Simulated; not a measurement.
# Ti4O5: convergence and cost

An exercise on one series of results from a longer session: the logs are not shown, and one member is left open.

Method: DFT PBE, scalar-relativistic, plane waves, PAW for the base; runs at other levels say so in their headings and inputs.

1 further run of the same task is left out (set aside as unsound or not needed).

## Starting point

Symmetry: I4/m, No. 87, tetragonal system. Conventional cell: a = 6.612 Å, b = 6.612 Å, c = 4.151 Å, α = 90.00°, β = 90.00°, γ = 90.00°. Ti (site symmetry m) is surrounded by 6 O at 2.01 to 2.14 Å. O (site symmetry m) is surrounded by 5 Ti at 2.08 to 2.14 Å. Around O (site symmetry 4/m) lie 4 Ti at 2.01 Å.

Structure file:

```xyz
9
Lattice="-3.3062 3.3062 2.0753 3.3062 -3.3062 2.0753 3.3062 3.3062 -2.0753" Properties=species:S:1:pos:R:3 pbc="T T T"
Ti    1.4319    4.0249    0.0000
Ti    2.5874    1.4319    0.0000
Ti    0.7187    1.8743    2.0753
Ti    1.8743   -0.7187    2.0753
O    -1.2514    2.7036    2.0753
O     0.6026    2.0548    0.0000
O     2.7036    1.2514    2.0753
O     4.5576    0.6026    0.0000
O     0.0000    0.0000    2.0753
```

Source of the structure: the Materials Project (structure only). It is taken as it stands there.

## The base run, which the others are set against

The input, input.yaml:

```yaml
crystal:
  lattice:
    - [-3.3061679222, 3.3061679222, 2.0752854791]
    - [3.3061679222, -3.3061679222, 2.0752854791]
    - [3.3061679222, 3.3061679222, -2.0752854791]
  atoms:
    - { symbol: Ti, position: [0.60869752, 0.21654752, 0.82524503] }
    - { symbol: Ti, position: [0.21654752, 0.39130248, 0.60785] }
    - { symbol: Ti, position: [0.78345248, 0.60869752, 0.39215] }
    - { symbol: Ti, position: [0.39130248, 0.78345248, 0.17475497] }
    - { symbol: O, position: [0.90887014, 0.31074964, 0.21961978] }
    - { symbol: O, position: [0.31074964, 0.09112985, 0.40187949] }
    - { symbol: O, position: [0.68925036, 0.90887014, 0.59812051] }
    - { symbol: O, position: [0.09112985, 0.68925036, 0.78038022] }
    - { symbol: O, position: [0.5, 0.5, 0.0] }
basis:
  ecutwfc: 420
kpoints:
  mp_grid: { grid: [10, 10, 10] }
hamiltonian:
  xc: pbe
scf:
  occupations: { method: gaussian, width: 0.1 }
output:
  forces: true
  stress: true
  eigenvalues: true
  populations: true
  write_density: true
  write_potential: true
  elf: true
  volumetric_format: npy
```

It was run beforehand and gave: -1427.5315 eV/atom at zero smearing, pressure 2.58 GPa, largest force 0.119 eV/Å, no gap on the mesh, in 6 SCF cycles and 28 s.

The first run:

The input, input.yaml:

```yaml
crystal:
  lattice:
    - [-3.3061679222, 3.3061679222, 2.0752854791]
    - [3.3061679222, -3.3061679222, 2.0752854791]
    - [3.3061679222, 3.3061679222, -2.0752854791]
  atoms:
    - { symbol: Ti, position: [0.6086975175, 0.2165475175, 0.825245035] }
    - { symbol: Ti, position: [0.2165475175, 0.3913024825, 0.60785] }
    - { symbol: Ti, position: [0.7834524825, 0.6086975175, 0.39215] }
    - { symbol: Ti, position: [0.3913024825, 0.7834524825, 0.174754965] }
    - { symbol: O, position: [0.908870145, 0.3107496375, 0.2196197825] }
    - { symbol: O, position: [0.3107496375, 0.091129855, 0.4018794925] }
    - { symbol: O, position: [0.6892503625, 0.908870145, 0.5981205075] }
    - { symbol: O, position: [0.091129855, 0.6892503625, 0.7803802175] }
    - { symbol: O, position: [0.5, 0.5, 0.0] }
basis:
  ecutwfc: 420
kpoints:
  mp_grid: { grid: [10, 10, 10] }
hamiltonian:
  xc: lda
scf:
  occupations: { method: gaussian, width: 0.1 }
output:
  forces: true
  stress: true
  eigenvalues: true
```

Command:

```sh
$ dft run input.yaml --threads 2 --pin off --max-ram 5120MiB --backend cpu --events-out ev --progress --plain --runs-dir out
```

Among the steps run: Functional: LDA; Functional set to PBEsol; Functional set to r2SCAN.

One of the session's tables, all rows but one given; the rest of the session is left out.

It belongs to the step «What the functional changes». 

| functional | pressure (GPa) | largest force (eV/Å) |
| --- | --- | --- |
| PBE | 2.6 | 0.119 |
| LDA | ? | ? |
| PBEsol | -5.8 | 0.131 |
| r2SCAN | -1.6 | 0.071 |

Q: Estimate the row for LDA from the others.

**Answer.** pressure (GPa): -12.6; largest force (eV/Å): 0.237. In the column «pressure (GPa)» it is the lowest.

Limits of these values: The final runs have no spin polarisation, so a magnetic state may lie lower.

Wall times with 9 atoms in the input, where recorded: PBEsol single point, 20 s; LDA single point, 21 s; r2SCAN single point, 49 s; PBE single point (3 runs), 67 s to 2.1 min each. They ran on 2 threads of Arm Neoverse V1 or Intel Xeon at 2.5 GHz (Skylake/Cascade Lake). Each time covers all that its run computed. The hosts were shared, so the times are rough. The program was a development build.
